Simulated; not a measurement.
# Bis(tert-butylamino)silane (BTBAS) (C8H22N2Si): one molecule under many settings, part 2 of 2

Gaussian basis; the settings change from run to run. The steps go on from the part before.

## Step 6: wB97X/def2-SVP

Set apart from the defaults: atoms shaken by 0.15 Å, density fitting with def2-universal-jkfit, the search for lower states set to full.

in.yaml

```yaml
crystal:
  periodic: [false, false, false]
  atoms:
    - {symbol: C, position_ang: [-2.941505, -1.338722, -1.363338]}
    - {symbol: C, position_ang: [-2.669460, -0.359458, -0.631920]}
    - {symbol: C, position_ang: [-3.381049, -0.087225, 0.422457]}
    - {symbol: C, position_ang: [-3.211772, 1.211180, -1.922654]}
    - {symbol: N, position_ang: [-1.194290, 0.005046, -0.352818]}
    - {symbol: Si, position_ang: [-0.186588, -0.441668, 0.499236]}
    - {symbol: N, position_ang: [1.626956, 0.435945, 0.176279]}
    - {symbol: C, position_ang: [2.866159, 0.076537, 0.753177]}
    - {symbol: C, position_ang: [2.907034, -1.133744, 0.473984]}
    - {symbol: C, position_ang: [3.642030, 1.010067, 0.064031]}
    - {symbol: C, position_ang: [2.865098, 0.338717, 2.138272]}
    - {symbol: H, position_ang: [-3.861378, -1.346782, -1.320153]}
    - {symbol: H, position_ang: [-2.327166, -1.600605, -2.334031]}
    - {symbol: H, position_ang: [-2.525965, -2.155628, -0.733816]}
    - {symbol: H, position_ang: [-3.156891, 1.091035, 0.914151]}
    - {symbol: H, position_ang: [-4.297692, -0.236780, 0.596048]}
    - {symbol: H, position_ang: [-2.819197, -0.576162, 1.520828]}
    - {symbol: H, position_ang: [-4.358014, 1.139596, -1.657429]}
    - {symbol: H, position_ang: [-2.908392, 1.849493, -1.137893]}
    - {symbol: H, position_ang: [-2.680203, 0.977580, -2.650844]}
    - {symbol: H, position_ang: [-0.835260, 0.168739, -1.574514]}
    - {symbol: H, position_ang: [-0.558576, -0.297180, 1.758802]}
    - {symbol: H, position_ang: [0.295249, -1.634635, -0.178073]}
    - {symbol: H, position_ang: [1.040461, 1.412182, 0.396206]}
    - {symbol: H, position_ang: [2.627115, -1.932839, 0.658449]}
    - {symbol: H, position_ang: [3.133116, -1.595556, -0.651528]}
    - {symbol: H, position_ang: [4.151034, -1.444865, 0.648260]}
    - {symbol: H, position_ang: [3.352253, 0.971404, -1.263158]}
    - {symbol: H, position_ang: [4.937238, 0.926542, -0.082017]}
    - {symbol: H, position_ang: [3.245221, 2.550156, 0.103615]}
    - {symbol: H, position_ang: [2.121814, -0.084912, 2.838754]}
    - {symbol: H, position_ang: [4.153019, 0.498959, 2.284709]}
    - {symbol: H, position_ang: [2.423384, 1.518712, 2.395813]}
basis:
  gaussian: {orbitals: def2-SVP, fitting: {mean_field: def2-universal-jkfit}}
hamiltonian: {xc: {name: wB97X}}
scf: {lower_state_search: full}
output: {forces: true}
```

Launch:

```bash
$ dft run in.yaml --threads 11 --pin off --events-out ev --progress --plain --max-ram 110592MiB --backend cpu
```

Standard output, shortened:

```text
Functional definition: wB97X
  name "wB97X"
  cite "Chai & Head-Gordon, J. Chem. Phys. 128, 084106 (2008) doi:10.1063/1.2834918"
  cite "Becke, J. Chem. Phys. 107, 8554 (1997) doi:10.1063/1.475007"
[...]
  # The coefficients of nought are those of the uniform gas.
[...]
      + exact_x_lr(omega)
[...]
      + integral(e_c_pw_opposite_spin*poly(b97_u_opposite, 1, cos1, cos2, cos3, cos4))
[...]
Atom 29 at     3.245221     2.550156     0.103615 Å, force     1.351088    -4.848239     0.610041 eV/Å
Atom 30 at     2.121814    -0.084912     2.838754 Å, force     1.017599    -1.399520    -0.134750 eV/Å
Atom 31 at     4.153019     0.498959     2.284709 Å, force    -3.832612    -1.072522     1.241747 eV/Å
Atom 32 at     2.423384     1.518712     2.395813 Å, force     1.637099    -2.835021    -1.223837 eV/Å
Dipole moment:    -0.841942    -0.176634    -0.094656 e Å
```

Run time: 7 s. Hardware: 11 threads of AMD EPYC 7R13, shared host; peak memory 1.6 GiB.

Largest force 27.162 eV/Å, dipole 4.16 D.

## Step 7: RPBE/STO-3G

Set apart from the defaults: finite nuclei, D3(BJ) with three-body dispersion, relativity set to none.

in.yaml

```yaml
crystal:
  periodic: [false, false, false]
  atoms:
    - {symbol: C, position_ang: [-3.004428, -1.402006, -1.335885]}
    - {symbol: C, position_ang: [-2.676505, -0.029231, -0.744870]}
    - {symbol: C, position_ang: [-3.296630, 0.090876, 0.641566]}
    - {symbol: C, position_ang: [-3.249916, 1.060887, -1.644252]}
    - {symbol: N, position_ang: [-1.230891, 0.176684, -0.664697]}
    - {symbol: Si, position_ang: [-0.082336, -0.521840, 0.409309]}
    - {symbol: N, position_ang: [1.327942, 0.426436, 0.141518]}
    - {symbol: C, position_ang: [2.699734, 0.207031, 0.597137]}
    - {symbol: C, position_ang: [3.102750, -1.241914, 0.354923]}
    - {symbol: C, position_ang: [3.610934, 1.121722, -0.214986]}
    - {symbol: C, position_ang: [2.842386, 0.536408, 2.084575]}
    - {symbol: H, position_ang: [-4.084323, -1.552368, -1.421286]}
    - {symbol: H, position_ang: [-2.567074, -1.505362, -2.332644]}
    - {symbol: H, position_ang: [-2.597990, -2.198402, -0.707187]}
    - {symbol: H, position_ang: [-3.037884, 1.049335, 1.096524]}
    - {symbol: H, position_ang: [-4.384411, 0.020555, 0.571458]}
    - {symbol: H, position_ang: [-2.952750, -0.703431, 1.307077]}
    - {symbol: H, position_ang: [-4.332122, 0.953601, -1.748845]}
    - {symbol: H, position_ang: [-3.034654, 2.048210, -1.230192]}
    - {symbol: H, position_ang: [-2.810911, 1.006775, -2.645459]}
    - {symbol: H, position_ang: [-0.837856, 0.352821, -1.580564]}
    - {symbol: H, position_ang: [-0.660227, -0.478734, 1.784876]}
    - {symbol: H, position_ang: [0.274047, -1.949672, 0.160744]}
    - {symbol: H, position_ang: [1.116948, 1.414782, 0.086396]}
    - {symbol: H, position_ang: [2.509753, -1.931627, 0.959210]}
    - {symbol: H, position_ang: [2.966657, -1.509110, -0.695133]}
    - {symbol: H, position_ang: [4.153049, -1.385933, 0.617928]}
    - {symbol: H, position_ang: [3.531118, 0.890742, -1.279313]}
    - {symbol: H, position_ang: [4.653747, 1.008427, 0.090765]}
    - {symbol: H, position_ang: [3.333142, 2.170606, -0.071301]}
    - {symbol: H, position_ang: [2.191935, -0.105189, 2.684414]}
    - {symbol: H, position_ang: [3.871314, 0.396221, 2.427661]}
    - {symbol: H, position_ang: [2.559148, 1.574898, 2.276735]}
basis:
  gaussian: {orbitals: STO-3G, nuclear_model: gaussian}
hamiltonian: {xc: {name: RPBE}, dispersion: d3bjatm, pseudopotentials: {relativity: none}}
output: {forces: true}
```

The command is unchanged.

Standard output, shortened:

```text
Functional definition: RPBE
  name "RPBE"
  cite "Hammer, Hansen & Nørskov, Phys. Rev. B 59, 7413 (1999) doi:10.1103/PhysRevB.59.7413"
  cite "Perdew, Burke & Ernzerhof, Phys. Rev. Lett. 77, 3865 (1996) doi:10.1103/PhysRevLett.77.3865"
[...]
1135 factors; integrals over basis functions are off by at most 4.0e-5 eV
[...]
Atom 29 at     3.333142     2.170606    -0.071301 Å, force    -0.174157     0.496726     0.088626 eV/Å
Atom 30 at     2.191935    -0.105189     2.684414 Å, force    -0.344328    -0.367071     0.286623 eV/Å
Atom 31 at     3.871314     0.396221     2.427661 Å, force     0.524545    -0.078100     0.177044 eV/Å
Atom 32 at     2.559148     1.574898     2.276735 Å, force    -0.138417     0.538184     0.059198 eV/Å
Dipole moment:     0.008976     0.066093    -0.055912 e Å
```

Run time: 1.1 s. Hardware: 11 threads of AMD EPYC 7R13, shared host.

Largest force 2.203 eV/Å, dipole 0.42 D.

## Step 8: wB97M-V/def2-SVPD

Set apart from the defaults: atoms shaken by 0.03 Å, high accuracy, the search for lower states set to off.

in.yaml

```yaml
crystal:
  periodic: [false, false, false]
  atoms:
    - {symbol: C, position_ang: [-2.970503, -1.413918, -1.363292]}
    - {symbol: C, position_ang: [-2.662960, 0.005110, -0.781565]}
    - {symbol: C, position_ang: [-3.345056, 0.097442, 0.651714]}
    - {symbol: C, position_ang: [-3.245245, 1.079360, -1.655616]}
    - {symbol: N, position_ang: [-1.179287, 0.215251, -0.665757]}
    - {symbol: Si, position_ang: [-0.104386, -0.525916, 0.407350]}
    - {symbol: N, position_ang: [1.361597, 0.439317, 0.119834]}
    - {symbol: C, position_ang: [2.767390, 0.213820, 0.603498]}
    - {symbol: C, position_ang: [3.129706, -1.233976, 0.372144]}
    - {symbol: C, position_ang: [3.615074, 1.150614, -0.197982]}
    - {symbol: C, position_ang: [2.810433, 0.526413, 2.063055]}
    - {symbol: H, position_ang: [-4.055621, -1.605860, -1.447891]}
    - {symbol: H, position_ang: [-2.561967, -1.499287, -2.301308]}
    - {symbol: H, position_ang: [-2.649652, -2.221996, -0.667429]}
    - {symbol: H, position_ang: [-3.054835, 1.058462, 1.103340]}
    - {symbol: H, position_ang: [-4.381313, 0.018205, 0.557630]}
    - {symbol: H, position_ang: [-2.970196, -0.659525, 1.282232]}
    - {symbol: H, position_ang: [-4.338887, 0.950555, -1.749422]}
    - {symbol: H, position_ang: [-3.020926, 2.033275, -1.216028]}
    - {symbol: H, position_ang: [-2.847416, 1.032388, -2.620131]}
    - {symbol: H, position_ang: [-0.873598, 0.379078, -1.593817]}
    - {symbol: H, position_ang: [-0.676605, -0.441191, 1.759190]}
    - {symbol: H, position_ang: [0.228438, -1.916616, 0.112263]}
    - {symbol: H, position_ang: [1.122222, 1.453921, 0.108089]}
    - {symbol: H, position_ang: [2.562259, -1.940093, 0.940239]}
    - {symbol: H, position_ang: [2.954915, -1.511324, -0.669491]}
    - {symbol: H, position_ang: [4.120432, -1.389367, 0.569852]}
    - {symbol: H, position_ang: [3.560937, 0.883287, -1.334206]}
    - {symbol: H, position_ang: [4.722520, 1.022741, 0.100866]}
    - {symbol: H, position_ang: [3.329836, 2.205558, -0.042457]}
    - {symbol: H, position_ang: [2.136078, -0.082783, 2.665909]}
    - {symbol: H, position_ang: [3.916808, 0.418006, 2.434112]}
    - {symbol: H, position_ang: [2.488975, 1.577016, 2.287054]}
basis:
  gaussian: {orbitals: def2-SVPD}
hamiltonian: {xc: {name: wB97M-V}}
accuracy: high
scf: {lower_state_search: off}
output: {forces: true}
```

Launch:

```bash
$ dft run in.yaml --threads 11 --pin off --events-out ev --progress --plain --max-ram 110592MiB --backend cuda --devices 0, --max-vram 75GiB
```

Standard output, shortened:

```text
Functional definition: wB97M-V
  name "wB97M-V"
  cite "Mardirossian & Head-Gordon, J. Chem. Phys. 144, 214110 (2016) doi:10.1063/1.4952647"
  cite "Becke, J. Chem. Phys. 107, 8554 (1997) doi:10.1063/1.475007"
  cite "Vydrov & Van Voorhis, J. Chem. Phys. 133, 244103 (2010) doi:10.1063/1.3521275"
  # Of w^i u^j: cxij and so on, Table III.
[...]
  gx(w, u) = 1 - cx + cx01*u + cx10*w
[...]
Atom 30 at     2.136078    -0.082783     2.665909 Å, force     0.057400    -0.474784     0.014709 eV/Å
Atom 31 at     3.916808     0.418006     2.434112 Å, force    -1.872047     0.107022    -0.275173 eV/Å
Atom 32 at     2.488975     1.577016     2.287054 Å, force     0.355052    -0.496357    -0.335837 eV/Å
Dipole moment:    -0.079202     0.058035    -0.092619 e Å
Checks for a lower state left out: stability, starts, cluster_reference, orbital_swaps, neighbouring_geometries, increment
```

It took 12 s on 1 × H100 with 11 threads of AMD EPYC 7R13, shared host; peak host memory 2.2 GiB.

Largest force 3.479 eV/Å, dipole 0.65 D.

## Step 9: PBEsol/def2-TZVPP

Options: atoms shaken by 0.15 Å, D4 dispersion.

in.yaml

```yaml
crystal:
  periodic: [false, false, false]
  atoms:
    - {symbol: C, position_ang: [-2.967020, -1.530050, -1.306888]}
    - {symbol: C, position_ang: [-2.722118, -0.129765, -0.931288]}
    - {symbol: C, position_ang: [-3.099975, 0.076789, 0.610599]}
    - {symbol: C, position_ang: [-3.344697, 1.026953, -1.687514]}
    - {symbol: N, position_ang: [-1.182201, 0.153231, -0.525007]}
    - {symbol: Si, position_ang: [-0.324965, -0.433677, 0.551980]}
    - {symbol: N, position_ang: [1.294338, 0.221358, 0.071122]}
    - {symbol: C, position_ang: [2.845696, 0.347763, 0.742990]}
    - {symbol: C, position_ang: [2.970529, -1.269804, 0.326240]}
    - {symbol: C, position_ang: [3.637739, 1.136320, -0.080827]}
    - {symbol: C, position_ang: [2.915470, 0.438005, 1.992220]}
    - {symbol: H, position_ang: [-4.076076, -1.634975, -1.363239]}
    - {symbol: H, position_ang: [-2.344864, -1.813896, -2.521345]}
    - {symbol: H, position_ang: [-2.582678, -1.970839, -0.474977]}
    - {symbol: H, position_ang: [-3.116996, 1.281150, 0.894631]}
    - {symbol: H, position_ang: [-4.280184, -0.274503, 0.591503]}
    - {symbol: H, position_ang: [-2.723152, -0.943124, 1.393682]}
    - {symbol: H, position_ang: [-4.586270, 0.733852, -1.925361]}
    - {symbol: H, position_ang: [-2.860948, 2.275466, -1.361295]}
    - {symbol: H, position_ang: [-2.885955, 0.867367, -2.866310]}
    - {symbol: H, position_ang: [-0.872989, 0.325432, -1.713800]}
    - {symbol: H, position_ang: [-0.804209, -0.583877, 2.155098]}
    - {symbol: H, position_ang: [-0.011746, -1.709523, 0.084420]}
    - {symbol: H, position_ang: [1.005695, 1.649913, -0.052106]}
    - {symbol: H, position_ang: [2.554207, -1.739567, 1.054984]}
    - {symbol: H, position_ang: [2.813358, -1.585483, -0.454577]}
    - {symbol: H, position_ang: [4.246032, -1.317162, 0.589289]}
    - {symbol: H, position_ang: [3.424826, 0.704785, -1.269191]}
    - {symbol: H, position_ang: [4.357897, 0.889475, -0.218915]}
    - {symbol: H, position_ang: [3.533098, 2.110465, -0.034192]}
    - {symbol: H, position_ang: [2.352668, 0.312571, 2.847969]}
    - {symbol: H, position_ang: [3.695364, 0.513673, 2.361111]}
    - {symbol: H, position_ang: [2.721396, 1.503338, 2.053267]}
basis:
  gaussian: {orbitals: def2-TZVPP}
hamiltonian: {xc: {name: PBEsol}, dispersion: d4}
```

Same command.

Standard output, shortened:

```text
Functional definition: PBEsol
  name "PBEsol"
  cite "Perdew et al., Phys. Rev. Lett. 100, 136406 (2008) doi:10.1103/PhysRevLett.100.136406"
  cite "Perdew, Burke & Ernzerhof, Phys. Rev. Lett. 77, 3865 (1996) doi:10.1103/PhysRevLett.77.3865"
  parent pbesol
[...]
3336 factors; their error is unknown
[...]
mean field -19412.84716102 eV, -713.4089746673 hartree, gradient 1.3e-5 eV, S^2 0.000000; 0 other end points of the search recorded, 0 dependent functions left out
reference -19412.84723299 eV, -713.4089773119 hartree; 49, 49 occupied and 611, 611 virtual orbitals, 3336 factors
Total energy: -19413.20309748 eV, -713.4220550908 hartree
```

Run time: 2.6 s. Hardware: 1 × H100 with 11 threads of AMD EPYC 7R13, shared host; peak host memory 1.2 GiB.

## Step 10: BLYP/pcseg-2

This run has coordinates scaled by 0.96, D4 dispersion.

in.yaml

```yaml
crystal:
  periodic: [false, false, false]
  atoms:
    - {symbol: C, position_ang: [-2.884251, -1.345925, -1.282449]}
    - {symbol: C, position_ang: [-2.569445, -0.028062, -0.715075]}
    - {symbol: C, position_ang: [-3.164764, 0.087241, 0.615903]}
    - {symbol: C, position_ang: [-3.119919, 1.018451, -1.578482]}
    - {symbol: N, position_ang: [-1.181656, 0.169617, -0.638109]}
    - {symbol: Si, position_ang: [-0.079042, -0.500966, 0.392936]}
    - {symbol: N, position_ang: [1.274824, 0.409379, 0.135858]}
    - {symbol: C, position_ang: [2.591745, 0.198749, 0.573251]}
    - {symbol: C, position_ang: [2.978640, -1.192238, 0.340726]}
    - {symbol: C, position_ang: [3.466497, 1.076853, -0.206387]}
    - {symbol: C, position_ang: [2.728690, 0.514952, 2.001192]}
    - {symbol: H, position_ang: [-3.920950, -1.490273, -1.364434]}
    - {symbol: H, position_ang: [-2.464391, -1.445147, -2.239338]}
    - {symbol: H, position_ang: [-2.494070, -2.110466, -0.678900]}
    - {symbol: H, position_ang: [-2.916369, 1.007361, 1.052663]}
    - {symbol: H, position_ang: [-4.209035, 0.019733, 0.548600]}
    - {symbol: H, position_ang: [-2.834640, -0.675294, 1.254794]}
    - {symbol: H, position_ang: [-4.158837, 0.915457, -1.678891]}
    - {symbol: H, position_ang: [-2.913268, 1.966282, -1.180984]}
    - {symbol: H, position_ang: [-2.698474, 0.966504, -2.539641]}
    - {symbol: H, position_ang: [-0.804342, 0.338709, -1.517341]}
    - {symbol: H, position_ang: [-0.633818, -0.459584, 1.713481]}
    - {symbol: H, position_ang: [0.263085, -1.871685, 0.154315]}
    - {symbol: H, position_ang: [1.072270, 1.358191, 0.082940]}
    - {symbol: H, position_ang: [2.409363, -1.854362, 0.920842]}
    - {symbol: H, position_ang: [2.847991, -1.448746, -0.667328]}
    - {symbol: H, position_ang: [3.986927, -1.330495, 0.593210]}
    - {symbol: H, position_ang: [3.389874, 0.855112, -1.228141]}
    - {symbol: H, position_ang: [4.467597, 0.968090, 0.087135]}
    - {symbol: H, position_ang: [3.199816, 2.083781, -0.068449]}
    - {symbol: H, position_ang: [2.104258, -0.100981, 2.577038]}
    - {symbol: H, position_ang: [3.716461, 0.380372, 2.330554]}
    - {symbol: H, position_ang: [2.456782, 1.511902, 2.185665]}
basis:
  gaussian: {orbitals: pcseg-2}
hamiltonian: {xc: {name: BLYP}, dispersion: d4}
output: {forces: true}
```

Launched as before.

Standard output, shortened:

```text
Functional definition: BLYP
  name "BLYP"
  cite "Becke, Phys. Rev. A 38, 3098 (1988) doi:10.1103/PhysRevA.38.3098"
  cite "Lee, Yang & Parr, Phys. Rev. B 37, 785 (1988) doi:10.1103/PhysRevB.37.785"
[...]
2986 factors; their error is unknown
[...]
mean field -19510.67449087 eV, -717.0040627292 hartree, gradient 1.5e-5 eV, S^2 0.000000; 0 other end points of the search recorded, 0 dependent functions left out
[...]
Atom 29 at     3.199816     2.083781    -0.068449 Å, force    -0.400227     1.723327     0.183718 eV/Å
Atom 30 at     2.104258    -0.100981     2.577038 Å, force    -1.021728    -1.000741     1.045343 eV/Å
Atom 31 at     3.716461     0.380372     2.330554 Å, force     1.643318    -0.203157     0.641290 eV/Å
Atom 32 at     2.456782     1.511902     2.185665 Å, force    -0.448348     1.680322     0.387581 eV/Å
Dipole moment:     0.022223     0.141167    -0.115414 e Å
```

Wall time 2.8 s (1 × H100 with 11 threads of AMD EPYC 7R13, shared host); peak host memory 1.2 GiB.

Largest force 2.327 eV/Å, dipole 0.88 D.

## Step 11: The runs in one table

```
               level  charge  multiplicity  geometry  functions  energy (eV)   time
   wPBEh/def2-mTZVPP      -1             2   relaxed        337   -19499.884  2.9 s
r2SCAN0/x2c-TZVPPall       1             2    shaken        660   -19503.805  7.5 s
   PBEsol/def2-mTZVP       0             1   relaxed        278   -19433.579  1.9 s
      wB97X/def2-SVP       0             1   relaxed        268   -19500.794  7.5 s
      wB97X/def2-SVP       0             1    shaken        268   -19473.869    7 s
         RPBE/STO-3G       0             1   relaxed         81   -19285.166  1.1 s
   wB97M-V/def2-SVPD       0             1    shaken        400   -19496.404   12 s
   PBEsol/def2-TZVPP       0             1    shaken        660   -19413.203  2.6 s
        BLYP/pcseg-2       0             1    scaled        642   -19512.746  2.8 s
```

## Step 12: Results

The summary covers parts 1 to 2.

| quantity | value |
| --- | --- |
| runs | 9 |
| quickest | RPBE/STO-3G, 1.1 s |
| slowest | wB97M-V/def2-SVPD, 12 s |
| spread of total energies, same state and geometry | 215.6 eV |
| dipole, same state and geometry | 0.42 to 0.94 D |

**Reading.** wB97M-V/def2-SVPD took 11 times as long as RPBE/STO-3G. The jobs differ in tasks and options as well as level. Total energies at one charge and spin differ by 216 eV between levels, so only differences within one level mean anything. At the PBE0-D4/def2-TZVP geometry and in the same state, runs without warnings or point charges leave forces up to 2.20 eV/Å (RPBE/STO-3G), against 27.2 eV/Å where the atoms were moved. At that geometry and state the dipole changes by 124 % between the lowest and highest value.
